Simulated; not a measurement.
# Mo (P6/mmm): scan of the energy under strain

What does a strain cost in Mo (P6/mmm)? A script is to give a scan of the energy under strain; the system is Mo (P6/mmm).

Program: the Python package of the program. Level of theory: DFT r2SCAN, plane waves, PAW. These are calculated values, not measurements.

## 1. Starting point

It takes space group P6/mmm (No. 191, hexagonal). Conventional cell: a = 2.736 Å, b = 2.736 Å, c = 2.555 Å, α = 90.00°, β = 90.00°, γ = 120.00°. Mo (site symmetry 6/mmm) has 8 Mo at 2.56 to 2.74 Å as nearest neighbours.

The script holds or builds the structure itself.

## 2. Script

Input file strain_mo.py:

```python
"""A rhombohedral strain scan of Mo."""

import warnings

import dft as az
import numpy as np

params = {
    "functional": "r2scan",
    "width_ev": 0.1,
    "cutoff": 520,
    "mesh": (14, 14, 13),
}

vectors0 = np.array([
    [2.73551, 0.0, 0.0],
    [-1.367755, 2.369021, 0.0],
    [0.0, 0.0, 2.555181],
])
sites = [
    ("Mo", (0.0, 0.0, 0.5)),
]


def make_crystal(cell):
    crystal = az.Crystal(lattice=az.Lattice.of(cell))
    for symbol, position in sites:
        crystal = crystal.atom(symbol, position)
    return crystal

warnings.simplefilter("ignore", az.DeckWarning)

# clamped ions: the fractional positions stay as typed
values = np.linspace(-0.01, 0.01, 5)
energies = []
for d in values:
    strain = d / 2 * (np.ones((3, 3)) - np.eye(3))
    cell = vectors0 @ (np.eye(3) + strain)
    calculation = (
        make_crystal(cell).calculation()
        .functional(params["functional"])
        .pseudopotentials("paw")
        .occupations(az.OccupationsMethod.FERMI_DIRAC, width=params["width_ev"])
        .basis(params["cutoff"])
        .kpoints(*params["mesh"])
    )
    summary = calculation.run().report
    energies.append(summary["free_energy_ev"] / len(sites))
    print(f"d = {d:+.4f}  F = {energies[-1]:.5f} eV/atom")
energies = np.array(energies)

for value, e in zip(values, energies):
    print(f"strain {value:7.3f}   E - Emin = {1000 * (e - energies.min()):9.3f} meV/atom")
np.savetxt("strain.csv", np.column_stack([values, energies]), fmt="%.6f", delimiter=",", header="strain,energy_eV_per_atom")
curvature = 2 * np.polyfit(values, energies, 3)[1]
volume = abs(np.linalg.det(vectors0)) / len(sites)
print(f"d2E/dd2 over the volume: {curvature / volume * 160.21766:.1f} GPa")
```

## 3. The input behind the calls

The engine receives this input (first run):

```yaml
crystal:
  lattice:
    - [2.73551, -0.01367755, -0.01367755]
    - [-1.379600105, 2.375859775, -0.005006330000000001]
    - [-0.012775905, -0.012775905, 2.555181]
  atoms:
    - { symbol: Mo, position: [0.0, 0.0, 0.5] }
basis:
  ecutwfc: 520.0
kpoints:
  mp_grid:
    grid: [14, 14, 13]
hamiltonian:
  xc: r2scan
  pseudopotentials:
    kind: paw
scf:
  occupations:
    method: fermi_dirac
    width: 0.1
```

## 4. Running it

Run with:

```bash
> python strain_mo.py
```

Standard output:

```text
d = -0.0100  F = -4966.68220 eV/atom
d = -0.0050  F = -4966.68123 eV/atom
d = +0.0000  F = -4966.68091 eV/atom
d = +0.0050  F = -4966.68123 eV/atom
d = +0.0100  F = -4966.68219 eV/atom
strain  -0.010   E - Emin =     0.000 meV/atom
strain  -0.005   E - Emin =     0.963 meV/atom
strain   0.000   E - Emin =     1.283 meV/atom
strain   0.005   E - Emin =     0.965 meV/atom
strain   0.010   E - Emin =     0.009 meV/atom
d2E/dd2 over the volume: -247.4 GPa
```

It took 1.7 min on 1 thread of Arm Neoverse V1, shared host; peak memory 0.65 GiB.

File strain.csv afterwards:

```csv
# strain,energy_eV_per_atom
-0.010000,-4966.682196
-0.005000,-4966.681233
0.000000,-4966.680913
0.005000,-4966.681231
0.010000,-4966.682187
```

## 5. What changed from run to run

The engine's inputs for some of the other runs:

Run 2, against run 1:

```diff
@@ -3,3 +3,3 @@
-    - [2.73551, -0.01367755, -0.01367755]
-    - [-1.379600105, 2.375859775, -0.005006330000000001]
-    - [-0.012775905, -0.012775905, 2.555181]
+    - [2.73551, -0.006838775, -0.006838775]
+    - [-1.3736775525, 2.3724403875, -0.0025031650000000003]
+    - [-0.0063879525, -0.0063879525, 2.555181]
```

Run 3, against run 1:

```diff
@@ -3,3 +3,3 @@
-    - [2.73551, -0.01367755, -0.01367755]
-    - [-1.379600105, 2.375859775, -0.005006330000000001]
-    - [-0.012775905, -0.012775905, 2.555181]
+    - [2.73551, 0.0, 0.0]
+    - [-1.367755, 2.369021, 0.0]
+    - [0.0, 0.0, 2.555181]
```

Run 5, against run 1:

```diff
@@ -3,3 +3,3 @@
-    - [2.73551, -0.01367755, -0.01367755]
-    - [-1.379600105, 2.375859775, -0.005006330000000001]
-    - [-0.012775905, -0.012775905, 2.555181]
+    - [2.73551, 0.01367755, 0.01367755]
+    - [-1.3559098950000001, 2.362182225, 0.005006330000000001]
+    - [0.012775905, 0.012775905, 2.555181]
```

## 6. Run by run

From the records of these 5 runs:

```csv
run,strain,energy from run 1 (meV/atom),SCF cycles,CPU time (s)
1,-0.010,0.00,6,24
2,-0.005,0.96,6,24
3,0.000,1.28,6,3.4
4,0.005,0.96,6,25
5,0.010,0.01,6,25
```

Energies are free energies F = E - TS of the smeared occupations. 

## 7. Summary of results

| quantity | value |
| --- | --- |
| curvature under the strain | -247.4 GPa |
| runs compared | 5 |
| range of energy | 1.28 meV/atom |
| lowest point, strain | -0.010 |

What this shows: Against the unstrained cell the energy per atom changes by -1.28 meV at one end of the scan and -1.27 meV at the other, and its second derivative over the volume is -247.4 GPa. Caveats:
- The curvature belongs to this strain pattern and to the cell's stress; it equals a single elastic constant only for simple patterns.
- In a metal a curvature from energy changes of a few meV or less hangs on mesh and smearing, in size and even in sign.
- This isn't the structure that Mo takes at ambient conditions.
- The ions keep their fractional positions (clamped ions). Whether this is the phase that is stable at ambient conditions was not tested.
